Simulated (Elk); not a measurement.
SrNbO3, 5 atoms in the cell. Symmetry: Pm-3m, No. 221, cubic system. Conventional cell: a = 4.070 Å, b = 4.070 Å, c = 4.070 Å, α = 90.00°, β = 90.00°, γ = 90.00°. Nb (site symmetry m-3m) is surrounded by 6 O at 2.03 Å. Around Sr (site symmetry m-3m) lie 12 O at 2.88 Å. O (site symmetry 4/mmm) is surrounded by 2 Nb at 2.03 Å. The cell comes from a database or a generator and needn't be the stable form of this composition.

- Program: Elk 11.2.3 (patched build)
- Task: bands dos
- Functional: TB-mBJ
- Potentials or basis: APW+lo
- rgkmax: 8
- k mesh: 7 × 7 × 7
- Occupations: fermi-dirac, width 0.05 eV
- Spin: no spin polarisation
- Band path: G-X-M-G-R-X
- Local orbitals added to the species files: ["Sr d"]
- tasks: [0, 21, 10]
- Muffin-tin radii: O 1.5, Nb 2.16, Sr 2.16 bohr
- gmaxvr: 14
- lmaxapw: 9
- lmaxo: 8
- nrmtscf: 1.5
- nempty: 8
- epsengy: 1e-05
- maxscl: 120
- mixtype: 1
- beta0: 0.15
- metagga: yes
- wplot: 200,100,1,m0.6,0.5

Potentials or basis: APW+lo.

Run with:

```console
$ OMP_NUM_THREADS=8 elk
```

Hardware: 8 threads of Arm Neoverse V1, on a shared host.

Question: How long does it take, and how much memory?

Answer: It took 2.5 min on 8 threads of Arm Neoverse V1 (shared host), peak memory 1.1 GiB. Counts: scf iterations 31, k points 20, basis 794.
